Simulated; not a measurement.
# Yb: one cell, many SCF starts

Aim: see which self-consistent states Yb reaches from different starts at one fixed geometry, and which of them is lowest. Yb is taken in its deposited structure (space group P6_3/mmc, primitive cell doubled), 4 atoms in the cell. Source: COD entry 1540221; the sample's temperature and pressure aren't taken into account.

Method: DFT r2SCAN, PAW, plane waves, scalar-relativistic.

### Step 1. Starting point

It takes space group P6_3/mmc (No. 194, hexagonal). The conventional cell has a = 3.880 Å, b = 3.880 Å, c = 6.386 Å, α = 90.00°, β = 90.00°, γ = 120.00°. Yb (site symmetry -6m2) is surrounded by 12 Yb at 3.88 to 3.90 Å.

Coordinates:

```xyz
4
Lattice="-3.8799 0.0000 0.0000 1.9399 -3.3601 -6.3859 1.9399 -3.3601 6.3859" Properties=species:S:1:pos:R:3 pbc="T T T"
Yb    0.0000   -4.4801    1.5965
Yb   -1.9399   -1.1200    1.5965
Yb    1.9399   -5.6002   -1.5965
Yb    0.0000   -2.2401   -1.5965
```

Labels such as Yb4 number the atoms in the order of the input file.

Planned first: parallel moments, plain SCF; opposed moments +-+-, plain SCF; no spin polarisation; spin on, no moments given (the program may seed its own), plain SCF. Further starts follow from what these give.

“Plain SCF” means no search for lower states. 

Moments by site are taken inside atomic spheres; the rest lies between them.

### Step 2. Parallel moments, plain SCF

Input file input.yaml:

```yaml
crystal:
  lattice:
    - [-3.87989915, 0.0, 0.0]
    - [1.93994957, -3.36009123, -6.3859]
    - [1.93994957, -3.36009123, 6.3859]
  atoms:
    - { symbol: Yb, position: [0.66666667, 0.54166667, 0.79166667], spin: 1.0 }
    - { symbol: Yb, position: [0.66666667, 0.04166667, 0.29166667], spin: 1.0 }
    - { symbol: Yb, position: [0.33333333, 0.95833333, 0.70833333], spin: 1.0 }
    - { symbol: Yb, position: [0.33333333, 0.45833333, 0.20833333], spin: 1.0 }
magnetization:
  spin_polarized: true
hamiltonian:
  xc: r2scan
  pseudopotentials: { kind: paw }
basis:
  ecutwfc: 500
kpoints:
  mp_grid: { grid: [9, 5, 5] }
scf:
  occupations: { method: gaussian, width: 0.1 }
  lower_state_search: "off"
output:
  forces: true
  stress: true
  write_density: true
  write_potential: true
  elf: true
  volumetric_format: npy
```

Launch:

```sh
> dft run input.yaml --threads 2 --pin off --max-ram 5120MiB --backend cpu --events-out ev --progress --plain --runs-dir out
```

Standard output:

```text
Warning: crystal.symmetry: narrowed to the stabiliser of the k-point mesh — unitary ops 16 → 8; excluded 8 operations that carry a point of the 9×5×5 mesh (shift [0, 0, 0]) off the mesh (the run samples exactly the mesh kpoints.mp_grid names, as under crystal.symmetry.detect: false, and its converged state has the mesh's symmetry, not the crystal's; ε∞, the Born charges and the force constants of a linear response (`dielectric:` by the response, `phonons.method: dfpt`) are averaged over those of the crystal's operations that the state keeps within a tolerance, where `mesh_tensors`, `unaveraged_element` or `gamma_mean_max_change_ev_ang2` stands beside them; a row that `dielectric.field_direction` solves alone is averaged likewise, with nothing beside; a Γ-centred mesh of equal divisions is mapped onto itself by every operation and keeps the whole group, as does a half-shifted one under kpoints.further_shifts: images)
Engine: dft, aarch64-unknown-linux-gnu
Pseudopotentials: kind: paw
Pseudopotential: Yb, paw, valence charge 24, recommended cutoff 500 eV (meta_gga), Yb.paw
Functional definition: r2SCAN
  parameter k0 = 0.174
  parameter k1 = 0.065
  parameter a1 = 4.9479
  exchange = r2scan_x(k0 = k0, k1 = k1, a1 = a1)
  correlation = r2scan_c
Crystal: 4 atoms, lattice volume = 166.504 Å³
Basis set: ecut = 500 eV, 4225 PW (Γ), exchange–correlation on 120×240×240 points (64 copies of the dense FFT grid, shifted against one another)
Bands: 60, of which v1, the nominal top of the filled ones, is band 48 counted from 1 (47 counted from 0)
Symmetry: 8 space group operations
k-points: 69 of 225
Non-local potential: Yb, projectors of the file, l = 0: 3, l = 1: 2, l = 2: 2, l = 3: 3
PAW form: soft (Blöchl's): semilocal exchange-correlation on the pseudo side does not see the compensation charge
PAW frozen core: Yb, regenerated for the run's functional (the file was generated under x = pbe(κ = 0.804, μ = 0.2195149727645171), c = pbe(β = 0.06672455060314922))
PAW one-centre angular grid: Yb, 2702 points (default); XC on 160 Gauss nodes
Initial density: superposition of atomic densities (chi_scale 0.1, normalization cell)
Starting moments: Σ|m| = 4 μB on 4 of 4 sites
Initial wavefunctions: pseudopotential atomic-orbital guess
Functional: x = r2scan, c = r2scan; τ floored in thin density (d = 2e-4 eV/Å³)
SCF iter   1: F=-55217.268612 eV  HF=-55223.420498 eV  |F-HF|=6.15e0  |Δ(HF+E_count)|=         —  Δρ=7.91e-2 (↑2.63e-2 ↓7.91e-2)  dr2=4.27e0  dr2_τ=2.66e-2  dr2_m=4.08e0  M=0.306 μB ∫|m|=0.326 μB  β_m=0.30  ethr=3.10e-3  ⟨swp⟩=5.8  Hψ=28248  notcnv=0
preconditioner: auto → Kerker (q_TF=auto, 2.489 Å⁻¹)  [metal: Δε(μ)=0.002 eV  Ē_g=10.161 eV  σ=0.100 eV  W_gap=0.01  n_scr=38 (ndim 8)  ℏωp=27.0 eV  f_vac=0.000  D(μ)=3.41/eV (n_scr^D=20)]
spin=Collinear: Kerker preconditioning applied to the charge; magnetization (m = ρ↑ − ρ↓) channel mixes plain (no charge-response kernel on spin).
SCF iter   2: F=-55174.810014 eV  HF=-55224.075113 eV  |F-HF|=4.93e1  |Δ(HF+E_count)|=   6.55e-1  Δρ=1.19e-1 (↑3.43e-2 ↓1.19e-1)  dr2=3.29e1  dr2_τ=3.39e-2  dr2_m=2.86e0  M=4.644 μB ∫|m|=4.644 μB  β_m=1.00  ethr=3.10e-3  ⟨swp⟩=4.4  Hψ=18143  notcnv=0  defer=545  κ⁻¹=1.0e0(r=1)
SCF iter   3: F=-55220.655932 eV  HF=-55221.565044 eV  |F-HF|=9.09e-1  |Δ(HF+E_count)|=    2.51e0  Δρ=9.24e-2 (↑5.55e-2 ↓9.24e-2)  dr2=2.08e0  dr2_τ=1.25e-1  dr2_m=8.30e0  M=0.248 μB ∫|m|=0.547 μB  β_m=0.30  ethr=3.10e-3  ⟨swp⟩=3.1  Hψ=18967  notcnv=0  defer=325  κ⁻¹=1.0e-4(r=2)
SCF iter   4: F=-55222.927798 eV  HF=-55222.332140 eV  |F-HF|=5.96e-1  |Δ(HF+E_count)|=   7.67e-1  Δρ=5.24e-2 (↑4.30e-2 ↓5.24e-2)  dr2=1.60e-1  dr2_τ=3.36e-2  dr2_m=3.46e0  M=0.411 μB ∫|m|=0.661 μB  β_m=0.30  ethr=2.17e-3  ⟨swp⟩=3.6  Hψ=16236  notcnv=0  defer=403  κ⁻¹=2.8e-5(r=3)
SCF iter   5: F=-55222.995635 eV  HF=-55222.692778 eV  |F-HF|=3.03e-1  |Δ(HF+E_count)|=   3.61e-1  Δρ=3.92e-2 (↑3.23e-2 ↓3.92e-2)  dr2=8.02e-2  dr2_τ=1.60e-2  dr2_m=1.95e0  M=0.304 μB ∫|m|=0.536 μB  β_m=0.30  ethr=1.67e-4  ⟨swp⟩=2.0  Hψ=17876  notcnv=0  defer=403  κ⁻¹=1.5e-5(r=4)
SCF iter   6: F=-55222.967882 eV  HF=-55222.877461 eV  |F-HF|=9.04e-2  |Δ(HF+E_count)|=   1.85e-1  Δρ=2.99e-2 (↑2.41e-2 ↓2.99e-2)  dr2=5.37e-2  dr2_τ=8.72e-3  dr2_m=1.11e0  M=0.212 μB ∫|m|=0.439 μB  β_m=0.34  ethr=8.35e-5  ⟨swp⟩=2.0  Hψ=16071  notcnv=0  defer=403
Mixer restart at iter 6: flushing history
spin-set hold released at iteration 6 (site moments contracting): the magnetisation degrees of freedom join the quasi-Newton model from the next iteration; the mixer history was flushed
SCF iter   7: F=-55221.978681 eV  HF=-55223.038856 eV  |F-HF|=1.06e0  |Δ(HF+E_count)|=   1.61e-1  Δρ=2.22e-2 (↑2.22e-2 ↓2.87e-3)  dr2=8.17e-1  dr2_τ=4.38e-3  dr2_m=1.61e-1  M=0.582 μB ∫|m|=0.823 μB  β_m=0.42  ethr=5.59e-5  ⟨swp⟩=2.0  Hψ=16233  notcnv=0  defer=403  κ⁻¹=1.0e0(r=1)
SCF iter   8: F=-55222.423445 eV  HF=-55223.111213 eV  |F-HF|=6.88e-1  |Δ(HF+E_count)|=   7.24e-2  Δρ=2.62e-2 (↑9.47e-3 ↓2.62e-2)  dr2=3.99e-1  dr2_τ=2.88e-3  dr2_m=4.82e-1  M=0.088 μB ∫|m|=0.270 μB  β_m=0.95  ethr=5.59e-5  ⟨swp⟩=3.3  Hψ=22086  notcnv=0  defer=364  κ⁻¹=2.8e-2(r=2)
SCF iter   9: F=-55223.025918 eV  HF=-55223.097160 eV  |F-HF|=7.12e-2  |Δ(HF+E_count)|=   1.41e-2  Δρ=7.55e-3 (↑1.43e-3 ↓7.55e-3)  dr2=5.54e-2  dr2_τ=6.04e-5  dr2_m=2.96e-2  M=0.052 μB ∫|m|=0.270 μB  β_m=1.20  ethr=5.59e-5  ⟨swp⟩=2.0  Hψ=16040  notcnv=0  defer=364  κ⁻¹=2.6e-4(r=3)
[... 23 lines left out ...]
SCF iter  33: F=-55223.102313 eV  HF=-55223.102314 eV  |F-HF|=5.92e-7  |Δ(HF+E_count)|=   1.42e-5  Δρ=1.99e-5 (↑1.99e-5 ↓9.67e-6)  dr2=1.09e-6  dr2_τ=1.51e-9  dr2_m=8.94e-8  M=0.026 μB ∫|m|=0.063 μB  β_m=1.20  ethr=4.98e-10  ⟨swp⟩=4.0  Hψ=22213  notcnv=0  defer=362  κ⁻¹=1.0e-5(r=8)
SCF iter  34: F=-55223.102338 eV  HF=-55223.102338 eV  |F-HF|=4.59e-7  |Δ(HF+E_count)|=   2.39e-5  Δρ=1.07e-5 (↑3.93e-6 ↓1.07e-5)  dr2=2.49e-7  dr2_τ=4.89e-10  dr2_m=5.56e-8  M=0.046 μB ∫|m|=0.107 μB  β_m=1.20  ethr=4.98e-10  ⟨swp⟩=4.0  Hψ=24521  notcnv=0  defer=362  κ⁻¹=1.2e-5(r=8)
SCF iter  35: F=-55223.102305 eV  HF=-55223.102305 eV  |F-HF|=5.05e-7  |Δ(HF+E_count)|=   3.25e-5  Δρ=1.14e-5 (↑4.89e-6 ↓1.14e-5)  dr2=3.46e-7  dr2_τ=7.81e-10  dr2_m=2.50e-8  M=0.012 μB ∫|m|=0.031 μB  β_m=1.20  ethr=2.59e-10  ⟨swp⟩=5.6  Hψ=34320  notcnv=0  defer=362  κ⁻¹=5.2e-6(r=8)
SCF iter  36: F=-55223.102302 eV  HF=-55223.102302 eV  |F-HF|=1.29e-7  |Δ(HF+E_count)|=   3.17e-6  Δρ=8.42e-6 (↑2.62e-6 ↓8.42e-6)  dr2=1.54e-7  dr2_τ=3.06e-10  dr2_m=1.52e-8  M=0.003 μB ∫|m|=0.009 μB  β_m=1.20  ethr=2.59e-10  ⟨swp⟩=4.0  Hψ=22775  notcnv=0  defer=363  κ⁻¹=5.1e-6(r=8)
SCF iter  37: F=-55223.102302 eV  HF=-55223.102302 eV  |F-HF|=1.19e-7  |Δ(HF+E_count)|=   1.00e-7  Δρ=4.56e-6 (↑1.88e-6 ↓4.56e-6)  dr2=5.67e-8  dr2_τ=1.32e-10  dr2_m=3.49e-9  M=-0.001 μB ∫|m|=0.003 μB  β_m=1.20  ethr=1.04e-10  ⟨swp⟩=18.3  Hψ=76549  notcnv=0  κ⁻¹=7.9e-6(r=8)
iter 38 did not close the SCF: its close was put off for a magnetic moment that had not settled (scf_convergence_deferred on its scf_iter line)
SCF iter  38: F=-55223.102302 eV  HF=-55223.102302 eV  |F-HF|=1.00e-8  |Δ(HF+E_count)|=   2.76e-7  Δρ=1.38e-6 (↑8.11e-7 ↓1.38e-6)  dr2=6.43e-9  dr2_τ=2.74e-11  dr2_m=4.27e-10  M=-0.001 μB ∫|m|=0.003 μB  β_m=0.67  ethr=5.90e-11  ⟨swp⟩=11.3  Hψ=65491  notcnv=0  κ⁻¹=5.1e-6(r=8)
iter 39 did not close the SCF: its close was put off for a magnetic moment that had not settled (scf_convergence_deferred on its scf_iter line)
SCF iter  39: F=-55223.102302 eV  HF=-55223.102302 eV  |F-HF|=8.88e-10  |Δ(HF+E_count)|=   1.74e-8  Δρ=7.38e-7 (↑4.48e-7 ↓7.38e-7)  dr2=2.10e-9  dr2_τ=4.88e-12  dr2_m=1.35e-10  M=0.000 μB ∫|m|=0.001 μB  β_m=1.20  ethr=6.70e-12  ⟨swp⟩=7.4  Hψ=65348  notcnv=0  κ⁻¹=1.0e-5(r=8)
SCF iter  40: F=-55223.102302 eV  HF=-55223.102302 eV  |F-HF|=3.93e-9  |Δ(HF+E_count)|=   1.18e-8  Δρ=2.84e-7 (↑2.84e-7 ↓1.65e-7)  dr2=1.08e-10  dr2_τ=4.80e-12  dr2_m=4.76e-11  M=0.001 μB ∫|m|=0.002 μB  ethr=2.19e-12  ⟨swp⟩=6.2  Hψ=60861  notcnv=0
WARN: the starting moments were not kept: the SCF closed with an absolute magnetisation of 1.5e-3 μB, where they sum to 4 μB in size (4 sites). That is at most 0.1 of that sum. Measured as dr2_m measures the in/out step, that magnetisation stands 5.7e-8 eV from none, at or under the dr2_threshold of 1.0e-7 eV: it is no larger than a step whose dr2_m would equal this threshold. The system may hold no moment; this SCF shows only that its start led to no more than that. To try another start: raise the starting moments (crystal.atoms[].spin, magnetization.per_species, magnetization.initial_magnetization, or on a non-collinear deck that types none of these the spinor_matrix: blocks that start its atoms; where the total moment is fixed, keep their sum and leave initial_magnetization as it is; typed ones take the place of any that the run laid by itself, positive ones on a crystal's lanthanoids without a Hubbard term where scf.initial_density.shell_occupations: [] is typed) or, if the notice of its spin-set hold's release reads "site moments contracting" or "site moments show no strong build", lengthen the hold (scf.mixing.spin_hold: { on: { confirm: 4 } }). Each may lead to a state that holds a moment. A second SCF, from the converged charge density, with the starting moments and any scf.initial_density.shell_occupations laid on it anew, would have followed, and was not run: the deck does not ask for one (magnetization.retry_lost_moments is false, the default). To let it run, set magnetization.retry_lost_moments: true and run the deck again, where that key's refused combinations let it; where memory then withholds it, that run's warning says so.
SCF 1 converged in 40 iterations: F = -55223.102302 eV  dr2 = 1.08e-10
this state was not tested for a lower state beside it, because the mixer in use, unlike msr1, does not test its closes by its own steps (another_mixer; see scf.mixing.algorithm and scf.lower_state_search)
SCF converged after 40 iterations
Magnetization: 0.0006 μB (48.0003 up, 47.9997 down)
Absolute magnetization: 0.0016 μB (∫|ρ↑−ρ↓|, with the PAW one-centre terms)
Spin contamination: 0.0000 ħ² per cell (⟨S²⟩ above its minimum at these occupations)
Per-site moments (μB) at R_I (Å): [(8.262532176697914e-5, 1.600458399375), (8.262532176697914e-5, 1.600458399375), (8.2625321767427e-5, 1.600458399375), (8.262532176742701e-5, 1.600458399375)]
Free energy (F): -55223.102302 eV
Harris-Foulkes:  -55223.102302 eV  (|F-HF|=3.93e-9)
Internal energy: -55223.082443 eV  (E = F + TS)
E sigma→0 (E₀):  -55223.092373 eV
Entropy (-TS):   -0.019860 eV (-4.965 meV/atom)
Fermi energy:    8.906692 eV
--- Per-component energies (eV) ---
  E_band       = -206.856972
  E_kinetic    = 1403.099070
  E_local      = -26390.180320  (includes V_loc(G=0)·N_el)
  E_nonlocal   = 2200.219202
  E_hartree    = 11481.415044
  E_xc         = -632.920708
  E_vxc        = -902.793926  (∫ρ·V_xc dr)
  E_paw        = -29464.021389  (= ΣΔE_a)
  E_vpaw       = 463.631643  (= ΣTr[D̂ρ^β])
  E_aug_tail   = 0.000006  (compensation charges beyond the density's cutoff)
  E_vtau       = 56.335721  (kinetic-family band-sum trace: ∫τ·v_τ [+ j·A + Jᵃ·Aᵃ] dr)
  E_ewald      = -13824.090173
  E_core_change = 3.396825  (= ΣΔE_core)
  E_smearing   = -0.019860  (= −TS)
  E_closure    = -0.000000  (closes the sum)
  Σ components = -55223.102302   (vs F -55223.102302, Δ=0.00e0)
--- Forces (eV/Å), atoms counted from 1 ---
  atom   1  Yb     0.00143708     0.00042884    -0.00000000
  atom   2  Yb     0.00143708     0.00042884    -0.00000000
  atom   3  Yb    -0.00143708    -0.00042884    -0.00000000
  atom   4  Yb    -0.00143708    -0.00042884    -0.00000000
  max |Σ_I F_I| component: 1.04e-17 eV/Å
--- Stress (GPa, compression-positive) ---
       -2.405591      -0.011373       0.000000
       -0.011373      -2.593346       0.000000
        0.000000       0.000000      -2.448982
  P = ⅓ Tr σ = -2.4826 GPa (-24.826 kbar)
--- Band table (eV; the first three rows and the last of 138) ---
  k-point 0 ↑: bands = ["-44.4119", "-44.4035", "-44.4016", "-44.4016", "-16.2855", "-16.2855", "-16.2847", "-16.1365", "-16.1365", "-16.1348", "-16.1348", "-16.1117", "-16.1108", "-16.0840", "-16.0832", "-16.0786", "3.8364", "7.1972", "7.6777", "7.6777", "8.4630", "8.5176", "8.5176", "8.5307", "8.5333", "8.5333", "8.5351", "8.5351", "8.5451", "8.5493", "8.5584", "8.5591", "8.5659", "8.5659", "8.5704", "8.5704", "8.5765", "8.5768", "8.5948", "8.5952", "8.5963", "8.5969", "8.6094", "8.6119", "8.6236", "8.6236", "8.6348", "8.6348", "8.8968", "9.1511", "9.1511", "10.6254", "10.6254", "11.8905", "11.9283", "11.9294", "12.4648", "12.4660", "12.8338", "12.8338"]
  k-point 1 ↑: bands = ["-44.4109", "-44.4033", "-44.4028", "-44.4016", "-16.2755", "-16.2736", "-16.2635", "-16.1500", "-16.1396", "-16.1264", "-16.1258", "-16.1256", "-16.1151", "-16.1026", "-16.0867", "-16.0841", "4.0752", "6.9589", "7.1843", "7.5477", "8.4997", "8.5181", "8.5249", "8.5309", "8.5371", "8.5401", "8.5480", "8.5488", "8.5526", "8.5556", "8.5559", "8.5593", "8.5606", "8.5687", "8.5738", "8.5791", "8.5797", "8.5833", "8.5843", "8.5849", "8.6010", "8.6022", "8.6034", "8.6102", "8.6196", "8.6245", "8.6250", "8.6311", "9.0111", "9.3817", "9.4956", "10.5816", "10.8778", "11.3984", "12.0441", "12.0764", "12.1491", "12.5031", "12.5819", "12.9839"]
  k-point 2 ↑: bands = ["-44.4084", "-44.4053", "-44.4028", "-44.4021", "-16.2481", "-16.2464", "-16.2149", "-16.1720", "-16.1624", "-16.1513", "-16.1348", "-16.1249", "-16.1124", "-16.1110", "-16.0968", "-16.0965", "4.7607", "5.7933", "7.2012", "7.3233", "8.5200", "8.5207", "8.5328", "8.5331", "8.5469", "8.5489", "8.5511", "8.5522", "8.5542", "8.5551", "8.5552", "8.5573", "8.5656", "8.5669", "8.5691", "8.5770", "8.5801", "8.5838", "8.5859", "8.5908", "8.5998", "8.6011", "8.6111", "8.6116", "8.6118", "8.6177", "8.6223", "8.6231", "9.3518", "9.6208", "10.0086", "10.7092", "10.9587", "11.1033", "11.5013", "11.6106", "12.3556", "12.3715", "12.7269", "13.1060"]
  k-point 68 ↓: bands = ["-44.4043", "-44.4013", "-44.4013", "-44.4005", "-16.2571", "-16.2571", "-16.2329", "-16.2225", "-16.2072", "-16.1920", "-16.1920", "-16.1649", "-16.1359", "-16.1210", "-16.1210", "-16.1158", "6.3189", "8.0861", "8.0861", "8.4964", "8.5138", "8.5198", "8.5198", "8.5279", "8.5358", "8.5358", "8.5364", "8.5415", "8.5489", "8.5510", "8.5510", "8.5599", "8.5599", "8.5676", "8.5765", "8.5791", "8.5791", "8.5825", "8.5856", "8.6019", "8.6140", "8.6239", "8.6298", "8.6298", "8.6347", "8.6737", "8.6737", "8.9903", "9.2046", "9.3737", "9.4263", "9.4263", "9.9562", "9.9562", "10.7553", "11.0647", "11.3972", "12.4867", "12.4867", "13.4709"]
```

Wall time 6.1 min (2 threads of Arm Neoverse V1, shared host); peak memory 1.6 GiB.

Result: non-magnetic, no gap on the k-mesh.

Density in a lattice plane of the grid's cell (edges 7.47 and 7.47 Å, at 0.333 of the third edge), which holds Yb.

Values in e/Å³, 12 rows by 12 columns:
```
 0.10  0.11  0.07  0.06  0.06  0.06  0.07  0.07  0.06  0.06  0.06  0.07
 1.77  0.72  0.11  0.06  0.06  0.08  0.11  0.09  0.07  0.06  0.08  0.37
22.29  1.58  0.10  0.06  0.08  0.18  0.26  0.11  0.07  0.07  0.36  9.94
 9.55  0.35  0.07  0.06  0.10  0.25  0.18  0.08  0.06  0.10  1.67 21.91
 0.34  0.08  0.06  0.07  0.09  0.10  0.07  0.06  0.06  0.11  0.73  1.66
 0.07  0.06  0.06  0.06  0.07  0.06  0.06  0.06  0.06  0.07  0.10  0.09
 0.07  0.07  0.06  0.06  0.06  0.07  0.10  0.11  0.07  0.06  0.06  0.06
 0.11  0.09  0.07  0.06  0.08  0.37  1.77  0.72  0.11  0.06  0.06  0.08
 0.26  0.11  0.07  0.07  0.36  9.94 22.29  1.58  0.10  0.06  0.08  0.18
 0.18  0.08  0.06  0.10  1.67 21.91  9.55  0.35  0.07  0.06  0.10  0.25
 0.07  0.06  0.06  0.11  0.73  1.66  0.34  0.08  0.06  0.07  0.09  0.10
 0.06  0.06  0.06  0.07  0.10  0.09  0.07  0.06  0.06  0.06  0.07  0.06
```
Columns run along the first of these edges and rows up along the second, over one cell in 12 and 12 even steps from the bottom left corner. Atoms in the plane (fractional): Yb at (0.96, 0.71), Yb at (0.46, 0.21).

ELF in the same plane.

Values, 12 rows by 12 columns:
```
0.07 0.07 0.12 0.33 0.39 0.38 0.29 0.27 0.38 0.50 0.48 0.21
0.59 0.41 0.07 0.39 0.41 0.13 0.08 0.08 0.27 0.47 0.14 0.23
0.78 0.59 0.08 0.38 0.12 0.11 0.17 0.08 0.29 0.21 0.23 0.79
0.80 0.22 0.21 0.29 0.07 0.16 0.11 0.12 0.38 0.08 0.58 0.78
0.21 0.13 0.48 0.27 0.07 0.07 0.12 0.41 0.39 0.08 0.41 0.59
0.20 0.48 0.50 0.39 0.27 0.30 0.40 0.40 0.34 0.11 0.07 0.07
0.29 0.27 0.38 0.50 0.48 0.21 0.07 0.07 0.12 0.33 0.39 0.38
0.08 0.08 0.27 0.47 0.14 0.23 0.59 0.41 0.07 0.39 0.41 0.13
0.17 0.08 0.29 0.21 0.23 0.79 0.78 0.59 0.08 0.38 0.12 0.11
0.11 0.12 0.38 0.08 0.58 0.78 0.80 0.22 0.21 0.29 0.07 0.16
0.12 0.41 0.39 0.08 0.41 0.59 0.21 0.13 0.48 0.27 0.07 0.07
0.40 0.40 0.34 0.11 0.07 0.07 0.20 0.48 0.50 0.39 0.27 0.30
```
Columns run along the first of these edges and rows up along the second, over one cell in 12 and 12 even steps from the bottom left corner. Atoms in the plane (fractional): Yb at (0.96, 0.71), Yb at (0.46, 0.21).

Both are smooth fields of the valence electrons: close to the nuclei they are not physical.

The highest ELF values outside the cores: 0.59 between the atoms, 2.8 Å from Yb.

(Part 1 of 2 ends here.)
